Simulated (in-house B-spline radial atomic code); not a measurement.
**No¹³⁺: ionisation energy by several methods**

Aim: the ionisation energy of No¹³⁺ by several methods, each as the difference of two self-consistent energies (No¹³⁺ and the next ion, [Xe] 4f14 5d10 5f7 6s2 6p1).

The numbers are computed with in-house B-spline radial atomic code version 1 (scalar-relativistic (X2C), several functionals, spin-polarised; spherical all-electron atom at the radial basis limit), except any that are marked as measured or tabulated.

## Step 1: The atom as given

* element: nobelium (Z = 102)
* charge: +13
* electrons: 89
* configuration: [Xe] 4f14 5d10 5f7 6s2 6p2
* nucleus: Fermi, rms radius 5.899 fm

Outer shells as boxes (Hund's rule):

[Xe] 4f14 5d10 5f7 6s2 6p2
```
[Xe] core
4f [↑↓][↑↓][↑↓][↑↓][↑↓][↑↓][↑↓]
5d [↑↓][↑↓][↑↓][↑↓][↑↓]
5f [↑ ][↑ ][↑ ][↑ ][↑ ][↑ ][↑ ]
6s [↑↓]
6p [↑ ][↑ ][  ]
```

Where spins are not typed, each open shell is filled with up spins first.

## Step 2: TPSS, a meta-GGA

Input settings:

```ini
Z = 102
electrons = 89.0
configuration = [Xe] 4f14 5d10 5f7 6s2 6p2
hamiltonian = x2c
method = tpss,tpss
spin_polarised = True
nucleus = fermi
rms_radius = 5.8989240695087215
mass_number = 259
atomic_mass = 259.100998364
speed_of_light = 137.035999084
```

Main fields of the result record, rounded:

```text
{
  "status": "converged",
  "scf [iteration, energy, orbital gradient]": [
    [1, -36548.9420078, 0.144],
    [2, -36548.9477574, 0.00257],
    [3, -36548.9478033, 0.000839],
    [4, -36548.9478042, 0.000348],
    [5, -36548.9478043, 3.61e-05],
    [6, -36548.9478043, 1.23e-05],
    [7, -36548.9478043, 4.53e-06],
    [8, -36548.9478043, 2.63e-06],
    [9, -36548.9478043, 4.46e-07]
  ],
  "energy [hartree]": {"total": -36548.9478043, "kinetic": 47826.827388, "nuclear": -96456.7538551, "coulomb": 12663.7422914, "xc": -582.763628669},
  "orbitals [hartree, bohr; first row names the columns]": [
    ["name", "occ", "eps", "<r>", "<r^2>", "<1/r>", "r_max"],
    ["1s up", 1.0, -5492.7045, 0.010607, 0.00016655, 179.62, 0.0055035],
    ["1s down", 1.0, -5492.6972, 0.010607, 0.00016655, 179.62, 0.0055034],
    ["2s up", 1.0, -1076.7775, 0.047536, 0.0027572, 43.826, 0.040572],
    ["2s down", 1.0, -1076.774, 0.047536, 0.0027572, 43.826, 0.040573],
    ["2p up", 3.0, -869.24642, 0.045874, 0.0026045, 28.617, 0.035046],
    ["2p down", 3.0, -869.24023, 0.045873, 0.0026045, 28.617, 0.035046],
    ["3s up", 1.0, -287.46332, 0.12524, 0.018134, 15.103, 0.11671],
    ["3s down", 1.0, -287.40865, 0.12523, 0.01813, 15.105, 0.11671],
    ["3p up", 3.0, -230.91294, 0.13128, 0.020138, 11.158, 0.12123],
    ["3p down", 3.0, -230.85113, 0.13127, 0.020134, 11.16, 0.12122],
    ["3d up", 5.0, -185.22277, 0.12151, 0.017255, 9.8556, 0.10025],
    ["3d down", 5.0, -185.17116, 0.12149, 0.01725, 9.857, 0.10024],
    ["4s up", 1.0, -84.148442, 0.26988, 0.082416, 6.3009, 0.259],
    ["4s down", 1.0, -84.112226, 0.26995, 0.08245, 6.297, 0.25906],
    ["4p up", 3.0, -65.615379, 0.29363, 0.098089, 4.9602, 0.28009],
    ["4p down", 3.0, -65.587508, 0.29365, 0.098083, 4.9585, 0.28016],
    ["4d up", 5.0, -48.412532, 0.30536, 0.10727, 4.3615, 0.28415],
    ["4d down", 5.0, -48.377794, 0.30529, 0.10719, 4.3612, 0.28424],
    ["5s up", 1.0, -26.410764, 0.54464, 0.33157, 2.816, 0.52467],
    ["5s down", 1.0, -26.241756, 0.54317, 0.32984, 2.8282, 0.5238],
    ["5p up", 3.0, -20.355482, 0.612, 0.41983, 2.2824, 0.5843],
    ["5p down", 3.0, -20.141857, 0.60988, 0.41702, 2.2933, 0.58285],
    ["4f up", 7.0, -31.943884, 0.29432, 0.10041, 3.9992, 0.242],
    ["4f down", 7.0, -31.882346, 0.2942, 0.10028, 3.9994, 0.24219],
    ["5d up", 5.0, -14.346155, 0.69546, 0.54621, 1.9236, 0.64906],
    ["5d down", 5.0, -14.088563, 0.69244, 0.54176, 1.9347, 0.64632],
    ["5f up", 7.0, -8.7760263, 0.83482, 0.7988, 1.5388, 0.73858],
    ["6s up", 1.0, -10.369182, 1.0681, 1.2638, 1.3232, 1.0343],
    ["6s down", 1.0, -10.06221, 1.0732, 1.277, 1.3163, 1.0342],
    ["6p up", 2.0, -8.4356859, 1.2192, 1.6477, 1.0989, 1.1806]
  ],
  "sum_r [bohr^k]": {"-1": 1010.547, "1": 34.23571, "2": 23.62121},
  "ionisation_energy [hartree]": 8.76155033
}
```

It took 0.5 s on 1 thread, shared host.

The run also solves the next ion with the same method; the record keeps the difference, ionisation_energy. Meta-GGA runs start from a PBE run whose iterations are not counted.

## Step 3: M06-L, a meta-GGA

Changes to the settings of step 2:

```diff
@@ -4,3 +4,3 @@
 hamiltonian = x2c
-method = tpss,tpss
+method = m06l
 spin_polarised = True
```

Main fields:

```text
{
  "status": "converged",
  "warnings": ["restarted with heavier damping"],
  "iterations": 27,
  "energy [hartree]": {"total": -36547.9095171, "kinetic": 47814.69156, "nuclear": -96447.3121592, "coulomb": 12666.5663821, "xc": -581.855299987},
  "orbitals [hartree, bohr; first row names the columns]": [
    ["name", "occ", "eps", "<r>"],
    ["1s up", 1.0, -5494.2523, 0.010611],
    ["1s down", 1.0, -5494.2446, 0.010611],
    ["2s up", 1.0, -1079.0136, 0.047531],
    ["2s down", 1.0, -1079.0074, 0.047531],
    ["2p up", 3.0, -870.90779, 0.045887],
    ["2p down", 3.0, -870.89774, 0.045887],
    ["3s up", 1.0, -288.80245, 0.12516],
    ["3s down", 1.0, -288.72124, 0.12515],
    ["3p up", 3.0, -231.89739, 0.13125],
    ["3p down", 3.0, -231.80964, 0.13123],
    ["3d up", 5.0, -185.91505, 0.12155],
    ["3d down", 5.0, -185.84318, 0.12152],
    ["4s up", 1.0, -84.863645, 0.26963],
    ["4s down", 1.0, -84.81119, 0.26973],
    ["4p up", 3.0, -66.153173, 0.29317],
    ["4p down", 3.0, -66.113499, 0.29318],
    ["4d up", 5.0, -48.748974, 0.30504],
    ["4d down", 5.0, -48.700787, 0.30493],
    ["5s up", 1.0, -26.654517, 0.5468],
    ["5s down", 1.0, -26.38853, 0.54471],
    ["5p up", 3.0, -20.594965, 0.61284],
    ["5p down", 3.0, -20.279865, 0.61029],
    ["4f up", 7.0, -32.115589, 0.29424],
    ["4f down", 7.0, -32.033998, 0.29408],
    ["5d up", 5.0, -14.498256, 0.69459],
    ["5d down", 5.0, -14.149995, 0.69199],
    ["5f up", 7.0, -8.8151952, 0.83176],
    ["6s up", 1.0, -10.35268, 1.0686],
    ["6s down", 1.0, -10.025905, 1.0793],
    ["6p up", 2.0, -8.4060761, 1.218]
  ],
  "sum_r [bohr^k]": {"-1": 1010.409, "1": 34.21133, "2": 23.56734},
  "ionisation_energy [hartree]": 8.72680172
}
```

Run time: 3.3 s. Hardware: 1 thread, shared host.

## Step 4: The ladder

| method | rung | total energy (hartree) | ΔSCF (eV) | −ε highest (eV) | ΔSCF less tabulated (eV) |
| --- | --- | --- | --- | --- | --- |
| TPSS | meta-GGA | -36548.9478 | 238.41 | 229.55 (6p up) | -28.59 |
| M06-L | meta-GGA | -36547.9095 | 237.47 | 228.74 (6p up) | -29.53 |

The tabulated ionisation energy is 267 ± 14 eV (tabulated theoretical; NIST Atomic Spectra Database). TPSS comes nearest (-28.59 eV) and M06-L is farthest (-29.53 eV, 11 %). All methods miss on the same side by much the same amount, which points to something that they share. Relativistic terms that these runs lack can be as large as the gaps between close methods, so the nearest may be so by luck. Spin-orbit coupling is left out. Open shells are averaged (over orientations, and over spins where the run is restricted), while tables refer to the lowest levels. For the semilocal functionals minus the highest level recovers only 96 % of their own ΔSCF value, a mark of self-interaction.

Members of this set that are not shown: 5 used exact exchange with fractional occupations of an open shell, which is unsound here.

Cost against accuracy (CPU time on one thread of a shared host; * marks runs that also wrote radial tables):

| method | CPU time | miss (eV) |
| --- | --- | --- |
| TPSS | 0.5 s | -28.59 |
| M06-L | 3.3 s | -29.53 |
